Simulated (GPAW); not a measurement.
# TaWSe4 (P-6m2) in GPAW: band structure with PBEsol

Aim: the band structure of TaWSe4 with PBEsol.

Everything below comes from runs of GPAW 26.7.0. Logs are shortened: lines on timing, memory, paths and dates and some standing lists are left out, and cuts for length are marked. The log counts tension as positive stress, the text compression.

## (1) The structure

Symmetry: P-6m2, No. 187, hexagonal system. The conventional cell has a = 3.403 Å, b = 3.403 Å, c = 13.575 Å, α = 90.00°, β = 90.00°, γ = 120.00°. W (site symmetry -6m2) is surrounded by 6 Se at 2.57 Å. Ta (site symmetry -6m2) has 6 Se at 2.60 Å as nearest neighbours. Se (site symmetry 3m) is surrounded by 3 Ta at 2.60 Å. Se (site symmetry 3m) is surrounded by 3 W at 2.57 Å.

The cell comes from a database or a generator and needn't be the stable form of this composition.

## (2) Band structure, PBEsol

Input file run.py:

```python
from ase import Atoms
from ase.dft.bandgap import bandgap
from ase.io import write
from ase.units import GPa
from gpaw import GPAW, PW, setup_paths

setup_paths.insert(0, '.')

atoms = Atoms(['W', 'Ta', 'Se', 'Se', 'Se', 'Se'],
              cell=[[3.4025215766, 0.0, 0.0],
                    [-1.7012607883, 2.9466701222, 0.0],
                    [0.0, 0.0, 13.575497]],
              scaled_positions=[[0.6666666667, 0.3333333333, 0.0],
                                [0.6666666667, 0.3333333333, 0.5],
                                [0.3333333333, 0.6666666667, 0.374042],
                                [0.0, 0.0, 0.121882],
                                [0.0, 0.0, 0.878118],
                                [0.3333333333, 0.6666666667, 0.625958]],
              pbc=True)

calc = GPAW(mode=PW(600),
            xc='PBEsol',
            kpts={'size': (6, 6, 2), 'gamma': True},
            occupations={'name': 'fermi-dirac', 'width': 0.05},
            nbands=45,
            convergence={'density': 1e-05, 'energy': 1e-05},
            maxiter=150,
            txt='gpaw.txt')
atoms.calc = calc
energy = atoms.get_potential_energy()
forces = atoms.get_forces()
stress = atoms.get_stress()
calc.write('gs.gpw')
write('result.traj', atoms)
print(f'Energy: {energy:.6f} eV')
print('Forces (eV/A):')
print(forces.round(4))
print('Stress (GPa):', (stress / GPa).round(3))
print('Fermi level:', round(calc.get_fermi_level(), 4), 'eV')
print(f'Gap: {bandgap(calc)[0]:.4f} eV, direct: {bandgap(calc, direct=True)[0]:.4f} eV')

path = atoms.cell.bandpath('GMKGALHA,LM,KH', npoints=60, eps=1e-4)
bs_calc = calc.fixed_density(kpts=path, symmetry='off', nbands=71,
                             convergence={'bands': 'CBM+6.0', 'eigenstates': 1e-6}, txt='bands.txt')
bs = bs_calc.band_structure()
bs.write('bs.json')
print(f'Gap on the path: {bandgap(bs_calc)[0]:.4f} eV')
```

Potentials or basis: PAW data sets generated in the run's folder for this functional, pw.

The run is started by

```console
> gpaw-setup -f PBEsol Se Ta W
> OMP_NUM_THREADS=1 python run.py
```

gpaw.txt:

```text
__  _  _
 | _ |_)|_||  |
 |__||  | ||/\| - 26.7.0

Input parameters:
  mode=PW(ecut=600.0),
  convergence={'density': 1e-05, 'energy': 1e-05},
  kpts=MonkhorstPack(size=(6, 6, 2), gamma=True),
  maxiter=150,
  nbands=45,
  occupations=Occupations(name='fermi-dirac', width=0.05),
  xc=XC(name='PBEsol')

Diagonalizing LCAO Hamiltonian
Converting LCAO to pw mode

       Se

         Se

            Ta
         Se

       Se
            W

Atoms  # Å, Bohr magnetons
|   | symbol |         x |        y |         z |    initial magnetic moments |
|---|--------|-----------|----------|-----------|-----------------------------|
| 0 |      W |  1.701261 | 0.982223 |  0.000000 | ( 0.0000,  0.0000,  0.0000) |
| 1 |     Ta |  1.701261 | 0.982223 |  6.787749 | ( 0.0000,  0.0000,  0.0000) |
| 2 |     Se | -0.000000 | 1.964447 |  5.077806 | ( 0.0000,  0.0000,  0.0000) |
| 3 |     Se |  0.000000 | 0.000000 |  1.654609 | ( 0.0000,  0.0000,  0.0000) |
| 4 |     Se |  0.000000 | 0.000000 | 11.920888 | ( 0.0000,  0.0000,  0.0000) |
| 5 |     Se | -0.000000 | 1.964447 |  8.497691 | ( 0.0000,  0.0000,  0.0000) |

Unit cell  # Å
| periodic |         x |        y |         z |   lengths |     angles |
|----------|-----------|----------|-----------|-----------|------------|
|      yes |  3.402522 | 0.000000 |  0.000000 |  3.402522 |  90.000000 |
|      yes | -1.701261 | 2.946670 |  0.000000 |  3.402522 |  90.000000 |
|      yes |  0.000000 | 0.000000 | 13.575497 | 13.575497 | 120.000000 |

Number of symmetries: 12
Symmetry operations  # r_c * U_cc + t_c -> r_c
|    | kind |            matrix            |
|----|------|------------------------------|
|  0 |  σ   |  1, 1, 0,  0,-1, 0,  0, 0, 1 |
|  1 |  C2  |  1, 1, 0,  0,-1, 0,  0, 0,-1 |
|  2 |  E   |  1, 0, 0,  0, 1, 0,  0, 0, 1 |
|  3 |  σ   |  1, 0, 0,  0, 1, 0,  0, 0,-1 |
|  4 |  C3  |  0, 1, 0, -1,-1, 0,  0, 0, 1 |
|  5 |  S3  |  0, 1, 0, -1,-1, 0,  0, 0,-1 |
|  6 |  σ   |  0,-1, 0, -1, 0, 0,  0, 0, 1 |
|  7 |  C2  |  0,-1, 0, -1, 0, 0,  0, 0,-1 |
|  8 |  σ   | -1, 0, 0,  1, 1, 0,  0, 0, 1 |
|  9 |  C2  | -1, 0, 0,  1, 1, 0,  0, 0,-1 |
| 10 |  C3  | -1,-1, 0,  1, 0, 0,  0, 0, 1 |
| 11 |  S3  | -1,-1, 0,  1, 0, 0,  0, 0,-1 |

BZ-sampling:
  Number of BZ points: 72
  Number of IBZ points: 14

  Monkhorst-Pack size: [6, 6, 2]
  Monkhorst-Pack shift: [0.08333333333333333, 0.08333333333333333, 0.25]

K-points  # in reciprocal-cell coordinates
|     |                                coordinates |     weight |
|-----|--------------------------------------------|------------|
|   0 | (  0.00000000,   0.00000000,   0.00000000) | 0.01388889 |
|   1 | (  0.00000000,   0.00000000,   0.50000000) | 0.01388889 |
|   2 | (  0.16666667,   0.00000000,   0.00000000) | 0.08333333 |
|   3 | (  0.16666667,   0.00000000,   0.50000000) | 0.08333333 |
|   4 | (  0.33333333,  -0.16666667,   0.00000000) | 0.08333333 |
|   5 | (  0.33333333,  -0.16666667,   0.50000000) | 0.08333333 |
|   6 | (  0.33333333,   0.00000000,   0.00000000) | 0.08333333 |
|   7 | (  0.33333333,   0.00000000,   0.50000000) | 0.08333333 |
|   8 | (  0.33333333,   0.33333333,   0.00000000) | 0.02777778 |
|   9 | (  0.33333333,   0.33333333,   0.50000000) | 0.02777778 |
| ... |                                            |            |
|  13 | (  0.50000000,   0.50000000,   0.50000000) | 0.04166667 |

Plane wave coefficients: 4578
Cutoff: 600.0 eV

Spin-components: 1 (collinear spins)
Bands:           45
Projectors:      32
Spin-degeneracy: 2
Datatype:        complex128

Parallelization:
  kpt:    1
  domain: 1
  band:   1

Density:
  Valence electrons: 51.0
  Components: 1
  Grid points: [20 20 80]
  Charge: 0.0  # |e|

Potential:
  Grid points: [20 20 80]

species:
  W:
    name:    Tungsten
    Z:       74.0
    valence: 14
    core:    60
    charge:  0.0  # [|e|]
    compensation charges:
      type: gauss
      rc: 0.40  # [Å]
      lmax: 2
    cutoffs:
      filter: 2.36  # [Å]
      core: 3.02  # [Å]
    projectors
    | kind |    occ | energy [eV] | rcut [Å] |
    |------|--------|-------------|----------|
    |   5s |  2.000 |     -78.864 |    1.344 |
    |   6s |  2.000 |      -5.730 |    1.344 |
    |   5p |  6.000 |     -43.252 |    1.355 |
    |   6p |  0.000 |      -1.338 |    1.355 |
    |   5d |  4.000 |      -4.526 |    1.228 |
    |    d |        |      22.686 |    1.228 |

    Using partial waves for W as LCAO basis

  Ta:
    name:    Tantalum
    Z:       73.0
    valence: 13
    core:    60
    charge:  0.0  # [|e|]
    compensation charges:
      type: gauss
      rc: 0.42  # [Å]
      lmax: 2
    cutoffs:
      filter: 2.36  # [Å]
      core: 3.45  # [Å]
    projectors
    | kind |    occ | energy [eV] | rcut [Å] |
    |------|--------|-------------|----------|
    |   5s |  2.000 |     -72.818 |    1.365 |
    |   6s |  2.000 |      -5.457 |    1.365 |
    |   5p |  6.000 |     -39.444 |    1.349 |
    |   6p |  0.000 |      -1.369 |    1.349 |
    |   5d |  3.000 |      -3.632 |    1.307 |
    |    d |        |      23.579 |    1.307 |

    Using partial waves for Ta as LCAO basis

  Se:
    name:    Selenium
    Z:       34.0
    valence: 6
    core:    28
    charge:  0.0  # [|e|]
    compensation charges:
      type: gauss
      rc: 0.27  # [Å]
      lmax: 2
    cutoffs:
      filter: 1.77  # [Å]
      core: 2.67  # [Å]
    projectors
    | kind |    occ | energy [eV] | rcut [Å] |
    |------|--------|-------------|----------|
    |   4s |  2.000 |     -17.281 |    0.847 |
    |   4p |  4.000 |      -6.511 |    1.005 |
    |    s |        |       9.930 |    0.847 |
    |    p |        |      20.700 |    1.005 |
    |    d |        |       0.000 |    0.847 |

    Using partial waves for Se as LCAO basis

Reference energy: -1126922.237903  # eV

eigensolver:
  PPCG
  Converge bands: occupied
  niter=2

density mixing:
  MSR1-Mixer
  Pratt-step length: 0.05
  Maximum mixing coefficient: 0.75
  Old densities: 10
  SVD Regularization: 0.005
  Good broyden scale: 1.0
  Trust region scale: 1.0
  Backstep threshold: 4.0
  History deletion threshold: 6.0
  Fourier metric: weight=20.0, sigma=0.015

occupation numbers:
  Fermi-Dirac:
    width: 0.0500  # eV

poisson solver:
  ecut: 4800.0  # eV

xc functional:
  name: PBEsol with 2 nearest neighbor stencil

convergence criteria:
- Maximum integral of absolute [dens]ity change: 1e-05 electrons / valence electron
- Maximum [total energy] change in last 3 cyles: 1e-05 eV / valence electron
- Maximum integral of absolute [eigenst]ate change: 4e-08 eV^2 / valence electron
maximum number of iterations: 150

SCF iterations
|iter     | |      energy | eigst |  dens |
|---------|-|-------------|-------|-------|
|iter:   1| |  -42.894857 | +0.19 |       |
|iter:   2| |  -42.919220 | -1.94 | -1.23 |
|iter:   3| |  -44.055204 | -1.71 | -1.25 |
|iter:   4| |  -44.001464 | -1.55 | -1.24 |
|iter:   5| |  -42.511695 | -1.85 | -1.19 |
|iter:   6| |  -42.499513 | -3.47 | -1.81 |
|iter:   7| |  -42.492082 | -3.78 | -2.03 |
|iter:   8| |  -42.491748 | -4.72 | -2.62 |
|iter:   9| |  -42.491768c| -5.50 | -3.04 |
|iter:  10| |  -42.491756c| -6.59 | -3.76 |
|iter:  11| |  -42.491766c| -7.43c| -4.15 |
|iter:  12| |  -42.491766c| -7.84c| -4.81 |
|iter:  13| |  -42.491768c| -8.34c| -5.32c|

Converged in 13 steps
Energy contributions relative to reference atoms: (reference = -1126922.237903)

Energy contributions:
  Kinetic:          25.133875
  Coulomb:         -29.552961
  Zero:             -0.332440
  External:          0.000000
  Xc:              -37.727384
  Entropy:          -0.025716
  Spinorbit:         0.000000
  ----------------------------
  Free energy:     -42.504626
  Extrapolated:    -42.491768

dipole moment: (-10.442708, -22.906812, -50.530554)  # |e|*Ang

Fermi level: 6.917
Eigenvalues  # (at kpt = [0.000, 0.000, 0.000])
| band index |      eig [eV] | occ [0-2] |
|------------|---------------|-----------|
|          0 |       -67.235 |     2.000 |
|        ... |               |           |
|         17 |         5.139 |     2.000 |
|         18 |         5.139 |     2.000 |
|         19 |         5.296 |     2.000 |
|         20 |         5.296 |     2.000 |
|         21 |         5.996 |     2.000 |
|         22 |         6.202 |     2.000 |
[... 8 lines left out ...]
|         31 |        10.170 |     0.000 |
|         32 |        10.189 |     0.000 |
|        ... |               |           |
|         44 |        17.557 |     0.000 |

No gap
No difference between direct/indirect transitions

Forces  # eV/Ang
|        x |        y |        z |
|----------|----------|----------|
|  0.00000 |  0.00000 |  0.00000 |  # W    0
|  0.00000 | -0.00000 |  0.00000 |  # Ta   1
| -0.00000 | -0.00000 |  0.49953 |  # Se   2
|  0.00000 | -0.00000 | -0.45715 |  # Se   3
|  0.00000 |  0.00000 |  0.45715 |  # Se   4
| -0.00000 |  0.00000 | -0.49953 |  # Se   5

Stress tensor  # eV/Ang^3
|         x |        y |        z |
|-----------|----------|----------|
|  0.028841 | 0.000000 | 0.000000 |
| -0.000000 | 0.028841 | 0.000000 |
|  0.000000 | 0.000000 | 0.028149 |

# Writing to gs.gpw (mode='')
```

Run time: 4.1 min. Hardware: 1 thread of Arm Neoverse V1, shared host; peak memory 0.7 GiB.

What came out:

```
Free energy             : -42.5046 eV
Pressure                : -4.6 GPa
Largest force           : 0.500 eV/Å
Band gap along the path : none (metal or under the smearing width)
```

Forces in eV/Å, atoms in the order of the input:
```
W    0.000  0.000  0.000
Ta   0.000  0.000  0.000
Se   0.000  0.000  0.500
Se   0.000  0.000 -0.457
Se   0.000  0.000  0.457
Se   0.000  0.000 -0.500
```

Levels at the corners of the path, in eV from the Fermi level:
| point | band 22 | band 23 | band 24 | band 25 | band 26 | band 27 | band 28 | band 29 |
| --- | --- | --- | --- | --- | --- | --- | --- | --- |
| Γ | -0.92 | -0.72 | -0.72 | -0.44 | 0.66 | 2.46 | 2.46 | 2.69 |
| M | -1.50 | -1.38 | -1.15 | -0.79 | -0.47 | 1.83 | 2.21 | 3.14 |
| K | -2.85 | -2.36 | -1.99 | -0.25 | 0.62 | 1.02 | 2.32 | 2.72 |
| Γ | -0.92 | -0.72 | -0.72 | -0.44 | 0.66 | 2.46 | 2.46 | 2.69 |
| A | -1.62 | -0.72 | -0.72 | -0.03 | 0.65 | 2.46 | 2.46 | 2.69 |
| L | -1.88 | -1.36 | -1.05 | -0.80 | -0.45 | 1.83 | 2.21 | 3.03 |
| H | -2.91 | -2.34 | -1.98 | -0.23 | 0.63 | 1.02 | 2.32 | 2.62 |
| A | -1.62 | -0.72 | -0.72 | -0.03 | 0.65 | 2.46 | 2.46 | 2.69 |
| L | -1.88 | -1.36 | -1.05 | -0.80 | -0.45 | 1.83 | 2.21 | 3.03 |
| M | -1.50 | -1.38 | -1.15 | -0.79 | -0.47 | 1.83 | 2.21 | 3.14 |
| K | -2.85 | -2.36 | -1.99 | -0.25 | 0.62 | 1.02 | 2.32 | 2.72 |
| H | -2.91 | -2.34 | -1.98 | -0.23 | 0.63 | 1.02 | 2.32 | 2.62 |

Caveat: spin-orbit coupling is left out, which moves the levels of the heavy elements; this functional lacks dispersion, which binds the layers, so the pressure and a relaxed spacing across them are unreliable.

## (3) For comparison

An earlier run on the cell as given: functional PBEsol; potentials or basis PAW data sets generated in the run's folder for this functional; cutoff 600 eV; basis pw; k mesh 9 × 9 × 2; occupations fermi-dirac, width 0.05 eV; no spin polarisation.

- Pressure: -4.6 GPa
- Largest force: 0.486 eV/Å
- Band gap on the k mesh: none (metal or under the smearing width)
